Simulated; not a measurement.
# CH₄AlBrO: one molecule under many settings, part 2 of 2

Gaussian basis; the settings change from run to run. The steps go on from the part before.

### 7 r2SCAN50/STO-3G

This run has atoms shaken by 0.15 Å, high accuracy, the search for lower states set to full.

The input, in.yaml:

```yaml
crystal:
  periodic: [false, false, false]
  atoms:
    - {symbol: C, position_ang: [0.062839, 1.351193, -0.030343]}
    - {symbol: Al, position_ang: [-0.045506, -1.098585, -0.222307]}
    - {symbol: O, position_ang: [0.557038, -1.556480, 1.275004]}
    - {symbol: Br, position_ang: [-1.008635, -2.057332, -1.676837]}
    - {symbol: H, position_ang: [-1.268608, 1.557471, -0.007086]}
    - {symbol: H, position_ang: [0.564198, 1.694894, 0.973887]}
    - {symbol: H, position_ang: [0.675541, 1.688400, -0.917215]}
    - {symbol: H, position_ang: [0.636308, -2.564071, 1.204185]}
basis:
  gaussian: {orbitals: STO-3G}
hamiltonian: {xc: {name: r2SCAN50}}
accuracy: high
scf: {lower_state_search: full}
output: {forces: true}
```

Command:

```console
dft run in.yaml --threads 4 --pin off --events-out ev --progress --plain --max-ram 10444MiB
```

Output (excerpt; [...] marks lines left out):

```text
Functional definition: r2SCAN50
  name "r2SCAN50"
  cite "Bursch, Neugebauer, Ehlert & Grimme, J. Chem. Phys. 156, 134105 (2022) doi:10.1063/5.0086040"
  cite "Furness, Kaplan, Ning, Perdew & Sun, J. Phys. Chem. Lett. 11, 8208 (2020) doi:10.1021/acs.jpclett.0c02405"
  cite "Furness, Kaplan, Ning, Perdew & Sun, J. Phys. Chem. Lett. 11, 9248 (2020) doi:10.1021/acs.jpclett.0c03077"
  parent r2scan
[...]
698 factors; integrals over basis functions are off by at most 1.2e-7 eV
[...]
mean field -78908.92204417 eV, -2899.8493987347 hartree, gradient 1.9e-8 eV, S^2 0.000000; 0 other end points of the search recorded, 0 dependent functions left out
[...]
reference -78908.92204444 eV, -2899.8493987449 hartree; 33, 33 occupied and 8, 8 virtual orbitals, 698 factors
Total energy: -78908.92204444 eV, -2899.8493987449 hartree
Atom 0 at     0.062839     1.351193    -0.030343 Å, force    -3.789546    -4.701878     0.957857 eV/Å
Atom 1 at    -0.045506    -1.098585    -0.222307 Å, force     3.116186     9.550104     5.276304 eV/Å
Atom 2 at     0.557038    -1.556480     1.275004 Å, force    -0.021037    -1.713756    -0.754924 eV/Å
Atom 3 at    -1.008635    -2.057332    -1.676837 Å, force    -2.608149    -3.002099    -4.101100 eV/Å
Atom 4 at    -1.268608     1.557471    -0.007086 Å, force     6.413801     0.024565    -0.493056 eV/Å
Atom 5 at     0.564198     1.694894     0.973887 Å, force    -1.527167    -0.914244    -2.644060 eV/Å
Atom 6 at     0.675541     1.688400    -0.917215 Å, force    -1.652577     0.296291     1.154807 eV/Å
Atom 7 at     0.636308    -2.564071     1.204185 Å, force     0.068488     0.461018     0.604172 eV/Å
Dipole moment:     0.147553    -0.449663    -0.052117 e Å
```

Run time: 2.8 s. Hardware: 4 threads of Arm Neoverse V2, shared host.

Largest force 11.347 eV/Å, dipole 2.29 D.

### 8 BHLYP/aug-cc-pVTZ

The input, in.yaml:

```yaml
crystal:
  periodic: [false, false, false]
  atoms:
    - {symbol: C, position_ang: [0.042769, 1.297718, -0.084415]}
    - {symbol: Al, position_ang: [-0.087690, -0.627205, -0.128493]}
    - {symbol: O, position_ang: [0.530748, -1.567245, 1.131115]}
    - {symbol: Br, position_ang: [-1.071527, -1.701991, -1.863941]}
    - {symbol: H, position_ang: [-0.949644, 1.754608, -0.128842]}
    - {symbol: H, position_ang: [0.541668, 1.640920, 0.824089]}
    - {symbol: H, position_ang: [0.601921, 1.668194, -0.947992]}
    - {symbol: H, position_ang: [0.484057, -2.522100, 1.142780]}
basis:
  gaussian: {orbitals: aug-cc-pVTZ}
hamiltonian: {xc: {name: BHLYP}}
output: {forces: true}
```

Launched as before.

Output (excerpt; [...] marks lines left out):

```text
Functional definition: BHLYP
  name "BHLYP"
  cite "Becke, J. Chem. Phys. 98, 1372 (1993) doi:10.1063/1.464304"
  cite "Becke, Phys. Rev. A 38, 3098 (1988) doi:10.1103/PhysRevA.38.3098"
  cite "Lee, Yang & Parr, Phys. Rev. B 37, 785 (1988) doi:10.1103/PhysRevB.37.785"
[...]
1580 factors; their error is unknown
[...]
mean field -79797.43861371 eV, -2932.5017804071 hartree, gradient 4.1e-5 eV, S^2 0.000000; 0 other end points of the search recorded, 0 dependent functions left out
[...]
reference -79797.43881228 eV, -2932.5017877044 hartree; 33, 33 occupied and 260, 260 virtual orbitals, 1580 factors
Total energy: -79797.43881228 eV, -2932.5017877044 hartree
Atom 0 at     0.042769     1.297718    -0.084415 Å, force     0.011957     0.256106    -0.004730 eV/Å
Atom 1 at    -0.087690    -0.627205    -0.128493 Å, force     0.050941     0.036507     0.092042 eV/Å
Atom 2 at     0.530748    -1.567245     1.131115 Å, force    -0.095910    -0.500039    -0.128336 eV/Å
Atom 3 at    -1.071527    -1.701991    -1.863941 Å, force    -0.004224    -0.015658    -0.006483 eV/Å
Atom 4 at    -0.949644     1.754608    -0.128842 Å, force     0.277505    -0.112321     0.017813 eV/Å
Atom 5 at     0.541668     1.640920     0.824089 Å, force    -0.141550    -0.082175    -0.259422 eV/Å
Atom 6 at     0.601921     1.668194    -0.947992 Å, force    -0.150763    -0.088877     0.243983 eV/Å
Atom 7 at     0.484057    -2.522100     1.142780 Å, force     0.052045     0.506457     0.045132 eV/Å
Dipole moment:     0.062579     0.090987     0.107881 e Å
```

Run time: 6.5 s. Hardware: 4 threads of Arm Neoverse V2, shared host; peak memory 1.1 GiB.

Largest force 0.525 eV/Å, dipole 0.74 D.

### 9 PBE-QIDH/aug-cc-pVDZ

Set apart from the defaults: unrestricted orbitals, density fitting with def2-universal-jkfit.

in.yaml: that of step 8 with these lines changed.

```diff
@@ -12,4 +12,5 @@
 basis:
-  gaussian: {orbitals: aug-cc-pVTZ}
-hamiltonian: {xc: {name: BHLYP}}
+  gaussian: {orbitals: aug-cc-pVDZ, fitting: {mean_field: def2-universal-jkfit}}
+magnetization: {spin_polarized: true, initial_magnetization: 0}
+hamiltonian: {xc: {name: PBE-QIDH}}
 output: {forces: true}
```

The command is unchanged.

Output (excerpt; [...] marks lines left out):

```text
Functional definition: PBE-QIDH
  name "PBE-QIDH"
  cite "Brémond, Sancho-García, Pérez-Jiménez & Adamo, J. Chem. Phys. 141, 031101 (2014) doi:10.1063/1.4890314"
  cite "Perdew, Burke & Ernzerhof, Phys. Rev. Lett. 77, 3865 (1996) doi:10.1103/PhysRevLett.77.3865"
[...]
618 factors; integrals over basis functions are off by at most 2.5e-1 eV
[...]
mean field -79762.34305157 eV, -2931.2120422872 hartree, gradient 4.3e-6 eV, S^2 0.000000; 0 other end points of the search recorded, 0 dependent functions left out
16 core orbitals not correlated: weight in the atoms' cores, before any rotation towards them, 1.000 or more for the frozen orbitals, at most 0.000 for the correlated occupied ones
reference -79762.34307308 eV, -2931.2120430778 hartree; 17, 17 occupied and 112, 112 virtual orbitals, 618 factors
second order -17.14211791 eV of doubles, -0.00000000 eV of singles
[...]
Total energy: -79768.05711238 eV, -2931.4220301491 hartree
Atom 0 at     0.042769     1.297718    -0.084415 Å, force     0.001580     0.008807     0.001599 eV/Å
Atom 1 at    -0.087690    -0.627205    -0.128493 Å, force    -0.177863     0.377445    -0.373149 eV/Å
Atom 2 at     0.530748    -1.567245     1.131115 Å, force     0.259661    -0.520788     0.541818 eV/Å
Atom 3 at    -1.071527    -1.701991    -1.863941 Å, force    -0.099707    -0.119180    -0.175070 eV/Å
Atom 4 at    -0.949644     1.754608    -0.128842 Å, force    -0.127626     0.060381    -0.002483 eV/Å
Atom 5 at     0.541668     1.640920     0.824089 Å, force     0.062792     0.036163     0.114976 eV/Å
Atom 6 at     0.601921     1.668194    -0.947992 Å, force     0.074431     0.048719    -0.109116 eV/Å
Atom 7 at     0.484057    -2.522100     1.142780 Å, force     0.006732     0.108453     0.001426 eV/Å
Dipole moment:     0.068297     0.100649     0.117598 e Å
```

Run time: 7.5 s. Hardware: 4 threads of Arm Neoverse V2, shared host; peak memory 0.46 GiB.

Largest force 0.795 eV/Å, dipole 0.81 D, ⟨S²⟩ 0.000.

### 10 B3LYP5/aug-pcseg-2

Options: atoms shaken by 0.15 Å, density fitting with def2-universal-jkfit.

The input, in.yaml:

```yaml
crystal:
  periodic: [false, false, false]
  atoms:
    - {symbol: C, position_ang: [-0.222968, 1.247630, -0.157156]}
    - {symbol: Al, position_ang: [0.200597, -0.705436, -0.003075]}
    - {symbol: O, position_ang: [0.320683, -1.760102, 0.893741]}
    - {symbol: Br, position_ang: [-1.186488, -1.934948, -1.901711]}
    - {symbol: H, position_ang: [-0.815129, 1.580460, -0.199721]}
    - {symbol: H, position_ang: [0.630584, 1.291455, 0.813175]}
    - {symbol: H, position_ang: [0.355794, 1.555114, -0.989985]}
    - {symbol: H, position_ang: [0.638180, -2.480787, 0.997560]}
basis:
  gaussian: {orbitals: aug-pcseg-2, fitting: {mean_field: def2-universal-jkfit}}
hamiltonian: {xc: {name: B3LYP5}}
output: {forces: true}
```

The command is unchanged.

Output (excerpt; [...] marks lines left out):

```text
Functional definition: B3LYP5
  name "B3LYP5"
  cite "Stephens, Devlin, Chabalowski & Frisch, J. Phys. Chem. 98, 11623 (1994) doi:10.1021/j100096a001"
  cite "Becke, Phys. Rev. A 38, 3098 (1988) doi:10.1103/PhysRevA.38.3098"
  cite "Lee, Yang & Parr, Phys. Rev. B 37, 785 (1988) doi:10.1103/PhysRevB.37.785"
  cite "Vosko, Wilk & Nusair, Can. J. Phys. 58, 1200 (1980) doi:10.1139/p80-159"
[...]
618 factors; integrals over basis functions are off by at most 1.2e0 eV
[...]
mean field -79781.94791247 eV, -2931.9325076367 hartree, gradient 4.3e-5 eV, S^2 0.000000; 0 other end points of the search recorded, 0 dependent functions left out
[...]
reference -79781.94822171 eV, -2931.9325190011 hartree; 33, 33 occupied and 260, 260 virtual orbitals, 618 factors
Total energy: -79781.94822171 eV, -2931.9325190011 hartree
Atom 0 at    -0.222968     1.247630    -0.157156 Å, force    49.875040   -27.689932     5.108852 eV/Å
Atom 1 at     0.200597    -0.705436    -0.003075 Å, force    -5.483161    13.605614   -13.890410 eV/Å
Atom 2 at     0.320683    -1.760102     0.893741 Å, force    -2.838802     0.538611     9.561347 eV/Å
Atom 3 at    -1.186488    -1.934948    -1.901711 Å, force     1.010235     0.686841     0.754089 eV/Å
Atom 4 at    -0.815129     1.580460    -0.199721 Å, force   -46.402516    25.391517    -1.359894 eV/Å
Atom 5 at     0.630584     1.291455     0.813175 Å, force    -2.797619     1.380166    -2.081303 eV/Å
Atom 6 at     0.355794     1.555114    -0.989985 Å, force     0.931122     0.271187    -0.792295 eV/Å
Atom 7 at     0.638180    -2.480787     0.997560 Å, force     5.705702   -14.184004     2.699614 eV/Å
Dipole moment:     0.897029     0.339100     0.780761 e Å
```

It took 4 s on 4 threads of Arm Neoverse V2, shared host; peak memory 0.55 GiB.

Largest force 57.274 eV/Å, dipole 5.94 D.

### 11 All runs side by side

```csv
level,charge,multiplicity,geometry,functions,energy (eV),time
revPBE/cc-pVTZ-DK,0,1,relaxed,193,-80678.670,1.3 s
B97M-V/cc-pVTZ,1,2,scaled,193,-79767.944,98 s
B3LYP/STO-3G,-1,2,relaxed,41,-78900.876,2 s
SPW92/def2-TZVPP,0,1,relaxed,208,-79647.369,7.5 s
rPW86-PBE/x2c-TZVPPall,0,1,relaxed,208,-80725.695,13 s
r2SCAN50/STO-3G,0,1,shaken,41,-78908.922,2.8 s
BHLYP/aug-cc-pVTZ,0,1,relaxed,293,-79797.439,6.5 s
PBE-QIDH/aug-cc-pVDZ,0,1,relaxed,145,-79768.057,7.5 s
B3LYP5/aug-pcseg-2,0,1,shaken,293,-79781.948,4 s
```

### 12 What came out

What follows sums up all 2 parts.

```
                                         quantity                     value
                                             runs                         9
                                         quickest  revPBE/cc-pVTZ-DK, 1.3 s
                                          slowest      B97M-V/cc-pVTZ, 98 s
spread of total energies, same state and geometry                 1078.3 eV
                  dipole, same state and geometry            0.74 to 0.83 D
```

In words: Run time spans a factor of 75, from revPBE/cc-pVTZ-DK to B97M-V/cc-pVTZ. The jobs differ in tasks and options as well as level. Some of these runs are scalar-relativistic and others not, which shifts the totals of all-electron atoms past neon by several eV an atom and more; core potentials, where a basis has them, take the core out of the total altogether. At the PBE0-D4/def2-TZVP geometry and in the same state, the sound runs without point charges leave forces up to 0.80 eV/Å (PBE-QIDH/aug-cc-pVDZ), against 57.3 eV/Å where the atoms were moved. At that geometry and state the dipole changes by 12 % between the lowest and highest value.
